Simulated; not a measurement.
# PbS: candidate structures

Which of 3 starting structures gives the lowest energy for PbS? Each is relaxed alike.

Method: DFT PBE, scalar-relativistic, plane waves, PAW.

## Step 1: The system as given

Symmetry: Pnma, No. 62, orthorhombic system. The conventional cell has a = 8.433 Å, b = 4.231 Å, c = 5.982 Å, α = 90.00°, β = 90.00°, γ = 90.00°. Pb (site symmetry m) is surrounded by 6 S at 2.98 to 3.00 Å. S (site symmetry m) has 6 Pb at 2.98 to 3.00 Å as nearest neighbours.

Coordinates:

```cif
data_structure
_symmetry_space_group_name_H-M 'Pnma'
_symmetry_Int_Tables_number 62
_cell_length_a 8.4332
_cell_length_b 4.2305
_cell_length_c 5.9825
_cell_angle_alpha 90.000
_cell_angle_beta 90.000
_cell_angle_gamma 90.000
_cell_volume 213.44
loop_
_atom_site_label
_atom_site_type_symbol
_atom_site_symmetry_multiplicity
_atom_site_Wyckoff_symbol
_atom_site_fract_x
_atom_site_fract_y
_atom_site_fract_z
_atom_site_occupancy
Pb1 Pb 4 c 0.12376 0.75000 0.75009 1
S1 S 4 c 0.87476 0.25000 0.75095 1
```

This is candidate A: structure listed in a database for this formula (Pnma, No. 62).

## Step 2: Probe: one point at the start (candidate A)

input.yaml

```yaml
crystal:
  lattice:
    - [8.43319393, 0.0, 0.0]
    - [0.0, 4.23050716, 0.0]
    - [0.0, 0.0, 5.9824948]
  atoms:
    - { symbol: Pb, position: [0.12376494, 0.75, 0.75008876] }
    - { symbol: Pb, position: [0.62376494, 0.75, 0.74991124] }
    - { symbol: Pb, position: [0.87623506, 0.25, 0.24991124] }
    - { symbol: Pb, position: [0.37623506, 0.25, 0.25008876] }
    - { symbol: S, position: [0.87475634, 0.25, 0.75094903] }
    - { symbol: S, position: [0.37475634, 0.25, 0.74905097] }
    - { symbol: S, position: [0.12524366, 0.75, 0.24905097] }
    - { symbol: S, position: [0.62524366, 0.75, 0.25094903] }
basis:
  ecutwfc: 420
kpoints:
  mp_grid: { grid: [2, 4, 4] }
hamiltonian:
  xc: pbe
scf:
  occupations: { method: gaussian, width: 0.1 }
  lower_state_search: "off"
output:
  forces: true
  stress: true
  eigenvalues: true
```

Started as:

```bash
dft run input.yaml --threads 1 --pin off --max-ram 2560MiB --backend cpu --events-out ev --progress --plain --runs-dir out
```

Log, cut to the lines that bear on the results:

```text
Warning: RAYON_NUM_THREADS=1 ignored (pool sized by the plan → 1); use --threads N
[...]
Pseudopotentials: kind: paw
Pseudopotential: Pb, paw, valence charge 14, recommended cutoff 420 eV (normal), Pb.paw
Pseudopotential: S, paw, valence charge 6, recommended cutoff 420 eV (normal), S.paw
Functional definition: PBE
[...]
Crystal: 8 atoms, lattice volume = 213.436 Å³
Basis set: ecut = 420 eV, 4169 PW (Γ), exchange–correlation on 120×60×80 points (8 copies of the dense FFT grid, shifted against one another)
Bands: 48, of which v1, the nominal top of the filled ones, is band 40 counted from 1 (39 counted from 0)
Symmetry: 8 space group operations
Space group: Pnma (ITA 62), of the structure as read, at distance tolerance 6.0e-5 Å
[...]
Entropy (-TS):   -0.000127 eV (-0.016 meV/atom)
Fermi energy:    8.300732 eV
[...]
--- Forces (eV/Å), atoms counted from 1 ---
  atom   1  Pb     0.00987499     0.00000000    -0.00202221
  atom   2  Pb     0.00987499     0.00000000     0.00202221
  atom   3  Pb    -0.00987499     0.00000000     0.00202221
  atom   4  Pb    -0.00987499     0.00000000    -0.00202221
  atom   5  S      0.00106554     0.00000000    -0.00741116
  atom   6  S      0.00106554     0.00000000     0.00741116
  atom   7  S     -0.00106554     0.00000000     0.00741116
  atom   8  S     -0.00106554     0.00000000    -0.00741116
[...]
--- Stress (GPa, compression-positive) ---
        1.170041       0.000000       0.000000
        0.000000       1.034037       0.000000
        0.000000       0.000000       0.845448
  P = ⅓ Tr σ = 1.0165 GPa (10.165 kbar)
--- Band table (eV; the first three rows and the last of 18) ---
[...]
```

It took 9 s on 1 thread of Arm Neoverse V2, shared host; peak memory 0.47 GiB.

From the probe: pressure 1.0 GPa, largest force 0.01 eV/Å, gap on this mesh 0.42 eV. By this gap the next run takes a mesh of 4×8×6 and a smearing of 0.02 eV.

## Step 3: The relaxation (candidate A)

Edit input.yaml of step 2 so:

```diff
@@ -17,3 +17,3 @@
 kpoints:
-  mp_grid: { grid: [2, 4, 4] }
+  mp_grid: { grid: [4, 8, 6] }
 hamiltonian:
@@ -21,4 +21,3 @@
 scf:
-  occupations: { method: gaussian, width: 0.1 }
-  lower_state_search: "off"
+  occupations: { method: gaussian, width: 0.02 }
 output:
@@ -27 +26,6 @@
   eigenvalues: true
+relax:
+  adjacent_minimum: "off"
+  f_tol: 0.01
+  max_steps: 80
+  cell: { stress_tol: 0.05 }
```

Started as:

```bash
dft run input.yaml --threads 1 --pin off --max-ram 2560MiB --backend cpu --events-out ev --progress --plain --runs-dir out
```

Log:

```text
Warning: RAYON_NUM_THREADS=1 ignored (pool sized by the plan → 1); use --threads N
Engine: dft, aarch64-unknown-linux-gnu
[... 4 set-up lines as earlier in the session ...]
  parameter kappa = 0.804
  parameter beta = 0.06672455060314922
  exchange = pbe_x(kappa = kappa, mu = beta*pi^2/3)
  correlation = pbe_c(beta = beta)
Crystal: 8 atoms, lattice volume = 213.436 Å³
Basis set: ecut = 420 eV, 4169 PW (Γ), exchange–correlation on 120×60×80 points (8 copies of the dense FFT grid, shifted against one another)
Bands: 48, of which v1, the nominal top of the filled ones, is band 40 counted from 1 (39 counted from 0)
[... 2 set-up lines as earlier in the session ...]
k-points: 60 of 192
Non-local potential: Pb, projectors of the file, l = 0: 2, l = 1: 2, l = 2: 2, l = 3: 2
Non-local potential: S, projectors of the file, l = 0: 2, l = 1: 2, l = 2: 2
PAW form: soft (Blöchl's): semilocal exchange-correlation on the pseudo side does not see the compensation charge
PAW one-centre angular grid: Pb, 590 points (default); XC on 64 Gauss nodes
PAW one-centre angular grid: S, 110 points (default); XC on 64 Gauss nodes
Initial density: superposition of atomic densities (neutral atoms: chi_scale 0, normalization atom), corrected by the library's trained network
Initial wavefunctions: pseudopotential atomic-orbital guess
Functional: x = pbe(κ = 0.804, μ = 0.2195149727645171), c = pbe(β = 0.06672455060314922)
SCF iter   1: F=—  HF=-51238.275007 eV  |F-HF|=—  |Δ(HF+E_count)|=         —  Δρ=8.19e-4  dr2=2.19e-3  ethr=1.77e-3  ⟨swp⟩=7.8  Hψ=13081  notcnv=0
preconditioner: auto → Resta (q_TF=auto, 2.317 Å⁻¹)  ε∞=3.6  [insulator: Δε(μ)=0.431 eV  Ē_g=13.969 eV  σ=0.020 eV  W_gap=1.00  n_scr=44 (ndim 8)  ℏωp=22.7 eV  f_vac=0.001  D(μ)=0.00/eV (n_scr^D=0)  ε∞_Penn≈3.6]
SCF iter   2: F=—  HF=-51238.273979 eV  |F-HF|=—  |Δ(HF+E_count)|=   1.03e-3  Δρ=4.01e-4  dr2=3.46e-4  ethr=2.74e-6  ⟨swp⟩=2.1  Hψ=5919  notcnv=0  defer=111
SCF iter   3: F=—  HF=-51238.274149 eV  |F-HF|=—  |Δ(HF+E_count)|=   1.71e-4  Δρ=1.17e-4  dr2=2.26e-5  ethr=4.33e-7  ⟨swp⟩=2.0  Hψ=3643  notcnv=0  defer=111
SCF iter   4: F=—  HF=-51238.273806 eV  |F-HF|=—  |Δ(HF+E_count)|=   3.43e-4  Δρ=3.25e-5  dr2=3.64e-6  ethr=2.82e-8  ⟨swp⟩=2.5  Hψ=4499  notcnv=0  defer=111
SCF iter   5: F=—  HF=-51238.273807 eV  |F-HF|=—  |Δ(HF+E_count)|=   1.42e-6  Δρ=9.76e-6  dr2=2.00e-7  ethr=4.55e-9  ⟨swp⟩=2.0  Hψ=3768  notcnv=0  defer=111
SCF iter   6: F=-51238.273808 eV  HF=-51238.273808 eV  |F-HF|=8.67e-9  |Δ(HF+E_count)|=   5.46e-7  Δρ=1.47e-6  dr2=5.57e-9  ethr=1.25e-10  ⟨swp⟩=9.3  Hψ=12431  notcnv=0
SCF 1 converged in 6 iterations: F = -51238.273808 eV  dr2 = 5.57e-9
relax step   1: F+E_penalty+E_count = -51238.27380790 eV  Δ(F+E_penalty+E_count) = +0.000e0 eV  max|allowed force component| = 1.239e-2 eV/Å  Δτ_max = 0.0000 Å  P = +0.903 GPa  Ω = 213.436 Å³  (6 SCF iters, dr2 threshold 1.00e-7 eV, accepted)
Crystal: 8 atoms, lattice volume = 219.728 Å³
Basis set: ecut = 420 eV, 4319 PW (Γ), exchange–correlation on 120×60×80 points (8 copies of the dense FFT grid, shifted against one another)
Initial density: handed on by an earlier stage of this run
Initial wavefunctions: those handed on with the density
iter 1 solved again at ethr=2.48e-6 eV; its pass at ethr=3.10e-3 eV (dr2=1.98e-3 eV) is discarded
SCF iter   1: F=—  HF=-51238.277998 eV  |F-HF|=—  |Δ(HF+E_count)|=         —  Δρ=7.24e-4  dr2=1.58e-3  ethr=2.48e-6  ⟨swp⟩=3.1  Hψ=18984  notcnv=0
preconditioner: auto → Resta (q_TF=auto, 2.305 Å⁻¹)  ε∞=3.6  [insulator: Δε(μ)=0.531 eV  Ē_g=13.890 eV  σ=0.020 eV  W_gap=1.00  n_scr=44 (ndim 8)  ℏωp=22.4 eV  f_vac=0.004  D(μ)=0.00/eV (n_scr^D=0)  ε∞_Penn≈3.6]
SCF iter   2: F=—  HF=-51238.278014 eV  |F-HF|=—  |Δ(HF+E_count)|=   1.65e-5  Δρ=4.56e-4  dr2=6.47e-4  ethr=1.98e-6  ⟨swp⟩=1.0  Hψ=2880  notcnv=0
SCF iter   3: F=—  HF=-51238.277751 eV  |F-HF|=—  |Δ(HF+E_count)|=   2.64e-4  Δρ=6.14e-5  dr2=1.24e-5  ethr=8.09e-7  ⟨swp⟩=2.0  Hψ=3849  notcnv=0
SCF iter   4: F=—  HF=-51238.277767 eV  |F-HF|=—  |Δ(HF+E_count)|=   1.58e-5  Δρ=2.17e-5  dr2=9.79e-7  ethr=1.55e-8  ⟨swp⟩=2.6  Hψ=4761  notcnv=0
SCF iter   5: F=-51238.277769 eV  HF=-51238.277769 eV  |F-HF|=9.96e-8  |Δ(HF+E_count)|=   2.60e-6  Δρ=4.07e-6  dr2=4.95e-8  ethr=1.00e-9  ⟨swp⟩=6.8  Hψ=11697  notcnv=0
SCF 2 converged in 5 iterations: F = -51238.277769 eV  dr2 = 4.95e-8
relax step   2: F+E_penalty+E_count = -51238.27776927 eV  Δ(F+E_penalty+E_count) = -3.961e-3 eV  max|allowed force component| = 6.188e-3 eV/Å  Δτ_max = 0.0127 Å  P = -0.648 GPa  Ω = 219.728 Å³  energy of the carried Pulay correction = -6.071e-4 eV  (5 SCF iters, dr2 threshold 8.00e-7 eV, accepted)
Crystal: 8 atoms, lattice volume = 217.060 Å³
Basis set: ecut = 420 eV, 4231 PW (Γ), exchange–correlation on 120×60×80 points (8 copies of the dense FFT grid, shifted against one another)
iter 1 solved again at ethr=5.44e-7 eV; its pass at ethr=3.10e-3 eV (dr2=4.35e-4 eV) is discarded
SCF iter   1: F=—  HF=-51238.284074 eV  |F-HF|=—  |Δ(HF+E_count)|=         —  Δρ=3.13e-4  dr2=2.92e-4  ethr=5.44e-7  ⟨swp⟩=3.2  Hψ=15242  notcnv=0
preconditioner: auto → Resta (q_TF=auto, 2.310 Å⁻¹)  ε∞=3.6  [insulator: Δε(μ)=0.493 eV  Ē_g=13.928 eV  σ=0.020 eV  W_gap=1.00  n_scr=44 (ndim 8)  ℏωp=22.5 eV  f_vac=0.000  D(μ)=0.00/eV (n_scr^D=0)  ε∞_Penn≈3.6]
SCF iter   2: F=—  HF=-51238.283750 eV  |F-HF|=—  |Δ(HF+E_count)|=   3.24e-4  Δρ=1.98e-4  dr2=1.16e-4  ethr=3.65e-7  ⟨swp⟩=1.0  Hψ=2880  notcnv=0
SCF iter   3: F=—  HF=-51238.283766 eV  |F-HF|=—  |Δ(HF+E_count)|=   1.55e-5  Δρ=2.86e-5  dr2=2.67e-6  ethr=1.45e-7  ⟨swp⟩=2.1  Hψ=3814  notcnv=0
SCF iter   4: F=-51238.283769 eV  HF=-51238.283768 eV  |F-HF|=4.83e-7  |Δ(HF+E_count)|=   2.46e-6  Δρ=1.03e-5  dr2=2.41e-7  ethr=1.00e-9  ⟨swp⟩=7.5  Hψ=13298  notcnv=0
SCF 3 converged in 4 iterations: F = -51238.283769 eV  dr2 = 2.41e-7
relax step   3: F+E_penalty+E_count = -51238.28376873 eV  Δ(F+E_penalty+E_count) = -5.999e-3 eV  max|allowed force component| = 3.865e-3 eV/Å  Δτ_max = 0.0057 Å  P = -0.019 GPa  Ω = 217.060 Å³  energy of the carried Pulay correction = -3.518e-4 eV  (4 SCF iters, dr2 threshold 8.00e-7 eV, accepted)
Basis set: ecut = 420 eV, 4231 PW (Γ), exchange–correlation on 120×60×90 points (8 copies of the dense FFT grid, shifted against one another)
Initial wavefunctions: pseudopotential atomic-orbital guess (no wavefunctions were taken with the density)
iter 1 solved again at ethr=3.92e-8 eV; its pass at ethr=3.10e-3 eV (dr2=3.13e-5 eV) is discarded
SCF iter   1: F=—  HF=-51238.284544 eV  |F-HF|=—  |Δ(HF+E_count)|=         —  Δρ=2.53e-5  dr2=4.30e-7  ethr=3.92e-8  ⟨swp⟩=3.4  Hψ=21729  notcnv=0
preconditioner: auto → Resta (q_TF=auto, 2.310 Å⁻¹)  ε∞=3.6  [insulator: Δε(μ)=0.494 eV  Ē_g=13.926 eV  σ=0.020 eV  W_gap=1.00  n_scr=44 (ndim 8)  ℏωp=22.5 eV  f_vac=0.001  D(μ)=0.00/eV (n_scr^D=0)  ε∞_Penn≈3.6]
SCF iter   2: F=—  HF=-51238.284127 eV  |F-HF|=—  |Δ(HF+E_count)|=   4.18e-4  Δρ=1.32e-5  dr2=1.41e-7  ethr=5.38e-10  ⟨swp⟩=3.0  Hψ=5335  notcnv=0
SCF iter   3: F=—  HF=-51238.284128 eV  |F-HF|=—  |Δ(HF+E_count)|=   1.57e-6  Δρ=2.35e-6  dr2=1.37e-8  ethr=1.76e-10  ⟨swp⟩=2.1  Hψ=4261  notcnv=0
SCF iter   4: F=—  HF=-51238.284128 eV  |F-HF|=—  |Δ(HF+E_count)|=   4.04e-8  Δρ=7.20e-7  dr2=1.81e-9  ethr=1.71e-11  ⟨swp⟩=2.0  Hψ=4080  notcnv=0
SCF iter   5: F=—  HF=-51238.284128 eV  |F-HF|=—  |Δ(HF+E_count)|=   1.75e-9  Δρ=2.42e-7  dr2=8.08e-11  ethr=1.00e-12  ⟨swp⟩=3.7  Hψ=12223  notcnv=0
SCF iter   6: F=-51238.284128 eV  HF=-51238.284128 eV  |F-HF|=2.18e-11  |Δ(HF+E_count)|=  2.18e-10  Δρ=4.59e-8  dr2=3.19e-12  ethr=1.00e-12  ⟨swp⟩=4.6  Hψ=8959  notcnv=0
SCF 4 converged in 6 iterations: F = -51238.284128 eV  dr2 = 3.19e-12
relax step   4: F+E_penalty+E_count = -51238.28412837 eV  Δ(F+E_penalty+E_count) = -3.596e-4 eV  max|allowed force component| = 3.850e-3 eV/Å  Δτ_max = 0.0000 Å  P = -0.020 GPa  Ω = 217.060 Å³  stress off target by 2.61e-2 GPa  SCF on the basis re-selected at this cell (its energy is not comparable with the rows above)  (6 SCF iters)
basis re-selected at this cell: Δ(F+E_penalty+E_count) = -3.596e-4 eV, ΔP = -0.000 GPa vs the last step (what re-selecting the basis moved, of the pressure what is left beyond the Pulay correction that the steps carried, after the strain that the cell walked since its last selection, with what the two solves' SCF thresholds leave and, on support functions, any second-order correction that the steps lacked; it is no measure of the basis error at this ecutwfc). The dense FFT grid was sized anew with the basis: this SCF ran on 60×30×45 points, the steps before it on 60×30×40, so part of this shift can come from that change (see relax.cell in the input reference). This SCF's stress stands 2.61e-2 GPa from its target on what of the cell is left free (relax.cell.stress_tol is 5.00e-2 GPa) and its largest allowed force component is 3.85e-3 eV/Å (relax.f_tol is 1.00e-2 eV/Å): within both
SCF converged after 6 iterations
Free energy (F): -51238.284128 eV
Harris-Foulkes:  -51238.284128 eV  (|F-HF|=2.18e-11)
Internal energy: -51238.284128 eV  (E = F + TS)
E sigma→0 (E₀):  -51238.284128 eV
Fermi energy:    8.054908 eV
--- Per-component energies (eV) ---
  E_band       = -259.559639
  E_kinetic    = 1570.218338
  E_local      = -5001.306467  (includes V_loc(G=0)·N_el)
  E_nonlocal   = 1513.789222
  E_hartree    = 1939.141721
  E_xc         = -1272.494538
  E_vxc        = -879.718811  (∫ρ·V_xc dr)
  E_paw        = -44013.093151  (= ΣΔE_a)
  E_vpaw       = -1340.825594  (= ΣTr[D̂ρ^β])
  E_aug_tail   = 0.000204  (compensation charges beyond the density's cutoff)
  E_ewald      = -5974.539457
  E_smearing   = -0.000000  (= −TS)
  E_closure    = -0.000000  (closes the sum)
  Σ components = -51238.284128   (vs F -51238.284128, Δ=0.00e0)
--- Forces (eV/Å), atoms counted from 1 ---
  atom   1  Pb     0.00299671     0.00000000    -0.00258417
  atom   2  Pb     0.00299671     0.00000000     0.00258417
  atom   3  Pb    -0.00299671     0.00000000     0.00258417
  atom   4  Pb    -0.00299671     0.00000000    -0.00258417
  atom   5  S     -0.00259001     0.00000000    -0.00384959
  atom   6  S     -0.00259001     0.00000000     0.00384959
  atom   7  S      0.00259001     0.00000000     0.00384959
  atom   8  S      0.00259001     0.00000000    -0.00384959
  max |Σ_I F_I| component: 1.30e-18 eV/Å
--- Stress (GPa, compression-positive) ---
       -0.018929       0.000000       0.000000
        0.000000      -0.014113       0.000000
        0.000000       0.000000      -0.026053
  P = ⅓ Tr σ = -0.0197 GPa (-0.197 kbar)
--- Band table (eV; the first three rows and the last of 60) ---
  k-point 0: bands = ["-9.0382", "-8.9541", "-8.9527", "-8.9511", "-8.9300", "-8.9299", "-8.9298", "-8.9264", "-8.9263", "-8.9175", "-8.9172", "-8.9132", "-8.9129", "-8.9029", "-8.9023", "-8.9016", "-8.9016", "-8.8907", "-8.8778", "-8.8777", "-5.4086", "-4.3357", "-4.3184", "-3.8971", "-0.1971", "-0.1805", "0.7068", "1.7448", "2.9768", "4.3869", "4.4089", "4.6514", "4.6524", "5.8585", "5.8593", "5.8615", "6.1026", "6.1191", "7.0876", "7.0939", "9.3109", "9.3111", "10.3089", "10.3289", "11.8658", "12.0831", "12.1069", "12.9343"]
  k-point 1: bands = ["-9.0263", "-8.9510", "-8.9498", "-8.9497", "-8.9317", "-8.9317", "-8.9312", "-8.9266", "-8.9266", "-8.9206", "-8.9204", "-8.9175", "-8.9114", "-8.8976", "-8.8973", "-8.8972", "-8.8971", "-8.8922", "-8.8814", "-8.8814", "-5.3337", "-4.3197", "-4.3044", "-4.0308", "-0.3615", "-0.3469", "0.5844", "1.5187", "3.5290", "4.7253", "4.7266", "4.7880", "4.8090", "5.7716", "5.7724", "6.1301", "6.1447", "6.2335", "7.1785", "7.1843", "9.1055", "9.1076", "10.1957", "10.2132", "11.7031", "11.7223", "11.7574", "11.9617"]
  k-point 2: bands = ["-8.9961", "-8.9458", "-8.9452", "-8.9445", "-8.9391", "-8.9391", "-8.9351", "-8.9325", "-8.9247", "-8.9247", "-8.9174", "-8.9173", "-8.9073", "-8.8963", "-8.8913", "-8.8913", "-8.8903", "-8.8902", "-8.8901", "-8.8899", "-5.1130", "-4.3685", "-4.2848", "-4.2758", "-0.6496", "-0.6408", "0.5122", "1.0681", "4.7943", "4.9333", "4.9343", "5.5377", "5.5386", "5.6776", "5.6948", "6.1885", "6.1974", "6.8320", "7.4560", "7.4606", "8.6625", "8.6668", "9.9827", "9.9930", "10.2090", "10.6102", "10.6245", "11.5177"]
  k-point 59: bands = ["-8.9695", "-8.9695", "-8.9695", "-8.9695", "-8.9285", "-8.9285", "-8.9285", "-8.9285", "-8.9150", "-8.9150", "-8.9150", "-8.9150", "-8.9045", "-8.9045", "-8.9045", "-8.9045", "-8.8865", "-8.8865", "-8.8865", "-8.8865", "-4.0668", "-4.0668", "-4.0668", "-4.0668", "-0.4350", "-0.4350", "-0.4350", "-0.4350", "4.6451", "4.6451", "4.6451", "4.6451", "5.0397", "5.0397", "5.0397", "5.0397", "6.9204", "6.9204", "6.9204", "6.9204", "9.4577", "9.4577", "9.4577", "9.4577", "11.2396", "11.2396", "11.2396", "11.2396"]
--- Relaxed structure (3 steps of the walk, 3 accepted, 1 SCFs on fresh bases) ---
  F+E_penalty+E_count = -51238.28412837 eV   max|allowed force component| = 3.850e-3 eV/Å   (the final SCF, on the basis selected at the relaxed cell)
  cell:  # Å, volume = 217.0597 Å³
    - [8.498738756021975, 0.0, 0.0]
    - [0.0, 4.248810747976627, 0.0]
    - [0.0, 0.0, 6.011146698018102]
  atoms:
    - { symbol: Pb, position: [0.12461392917876352, 0.7500000000000001, 0.7502581942622994] }
    - { symbol: Pb, position: [0.6246139291787635, 0.7500000000000001, 0.7497418057377004] }
    - { symbol: Pb, position: [0.8753860708212364, 0.25, 0.24974180573770055] }
    - { symbol: Pb, position: [0.3753860708212365, 0.25, 0.2502581942622994] }
    - { symbol: S, position: [0.8754109680193121, 0.25, 0.7505026801549862] }
    - { symbol: S, position: [0.3754109680193121, 0.25, 0.7494973198450138] }
    - { symbol: S, position: [0.12458903198068787, 0.7500000000000001, 0.24949731984501386] }
    - { symbol: S, position: [0.6245890319806877, 0.7500000000000001, 0.25050268015498617] }
```

Wall time 2.4 min (1 thread of Arm Neoverse V2, shared host); peak memory 0.71 GiB.

Step by step:

| step | energy from step 1 (eV/cell) | largest force component (eV/Å) | pressure (GPa) | volume (Å³) |
| --- | --- | --- | --- | --- |
| 1 | 0.0000 | 0.0124 | 0.90 | 213.44 |
| 2 | -0.0040 | 0.0062 | -0.65 | 219.73 |
| 3 | -0.0100 | 0.0039 | -0.02 | 217.06 |
| 4 | -0.0103 | 0.0039 | -0.02 | 217.06 |

Step 1 is the start. Step 4 repeats the geometry before it on a plane-wave basis chosen anew for that cell, so its energy need not be comparable with the rows above.

|  | before | after | change |
| --- | --- | --- | --- |
| a (Å) | 8.433 | 8.499 | +0.8 % |
| b (Å) | 4.231 | 4.249 | +0.4 % |
| c (Å) | 5.982 | 6.011 | +0.5 % |
| volume (Å³/atom) | 26.68 | 27.13 | +1.7 % |
| shortest distance (Å) | 2.981 | 3.000 | +0.6 % |
| space group (0.01 Å) | Pnma | Pmmn | changed |

The run keeps the 8 symmetry operations of the start, so it could not have lowered the symmetry.

## Step 4: Candidate B: structure listed in a database for this formula (Cmcm, No. 63)

Symmetry: Cmcm, No. 63, orthorhombic system. Conventional cell: a = 4.160 Å, b = 11.983 Å, c = 4.279 Å, α = 90.00°, β = 90.00°, γ = 90.00°. Pb (site symmetry m2m) is surrounded by 5 S at 2.69 to 2.99 Å. S (site symmetry m2m) has 5 Pb at 2.69 to 2.99 Å as nearest neighbours.

```cif
data_structure
_symmetry_space_group_name_H-M 'P 1'
_symmetry_Int_Tables_number 1
_cell_length_a 6.3421
_cell_length_b 6.3421
_cell_length_c 4.2793
_cell_angle_alpha 90.000
_cell_angle_beta 90.000
_cell_angle_gamma 141.710
_cell_volume 106.65
loop_
_atom_site_label
_atom_site_type_symbol
_atom_site_fract_x
_atom_site_fract_y
_atom_site_fract_z
_atom_site_occupancy
Pb1 Pb 0.86944 0.13056 0.75000 1
Pb2 Pb 0.13056 0.86944 0.25000 1
S1 S 0.64520 0.35480 0.75000 1
S2 S 0.35480 0.64520 0.25000 1
```

## Step 5: A first look at the start (candidate B)

input.yaml

```yaml
crystal:
  lattice:
    - [2.079952695, -5.991296865, 0.0]
    - [2.079952695, 5.991296865, 0.0]
    - [0.0, 0.0, 4.27932094]
  atoms:
    - { symbol: Pb, position: [0.86943665, 0.13056335, 0.75] }
    - { symbol: Pb, position: [0.13056335, 0.86943665, 0.25] }
    - { symbol: S, position: [0.64520291, 0.35479709, 0.75] }
    - { symbol: S, position: [0.35479709, 0.64520291, 0.25] }
basis:
  ecutwfc: 420
kpoints:
  mp_grid: { grid: [4, 4, 4] }
hamiltonian:
  xc: pbe
scf:
  occupations: { method: gaussian, width: 0.1 }
  lower_state_search: "off"
output:
  forces: true
  stress: true
  eigenvalues: true
```

Started as:

```bash
dft run input.yaml --threads 1 --pin off --max-ram 2560MiB --backend cpu --events-out ev --progress --plain --runs-dir out
```

Log, cut to the lines that bear on the results:

```text
Warning: RAYON_NUM_THREADS=1 ignored (pool sized by the plan → 1); use --threads N
[...]
[... 4 set-up lines as earlier in the session ...]
[...]
Crystal: 4 atoms, lattice volume = 106.654 Å³
[...]
  atom   1  Pb     0.00000000    -0.07145876     0.00000000
  atom   2  Pb     0.00000000     0.07145876     0.00000000
  atom   3  S      0.00000000     0.06626505     0.00000000
  atom   4  S      0.00000000    -0.06626505     0.00000000
[...]
--- Stress (GPa, compression-positive) ---
        0.920139       0.000000       0.000000
        0.000000       1.162890       0.000000
        0.000000       0.000000       0.824732
  P = ⅓ Tr σ = 0.9693 GPa (9.693 kbar)
--- Band table (eV; the first three rows and the last of 21) ---
[... band rows left out ...]
[...]
```

Run time: 3.7 s. Hardware: 1 thread of Arm Neoverse V2, shared host; peak memory 0.36 GiB.

Read-out: pressure 1.0 GPa, largest force 0.07 eV/Å, gap on this mesh 1.29 eV. By this gap the next run takes a mesh of 8×8×6 and a smearing of 0.02 eV.

[end of part 1 of 3]
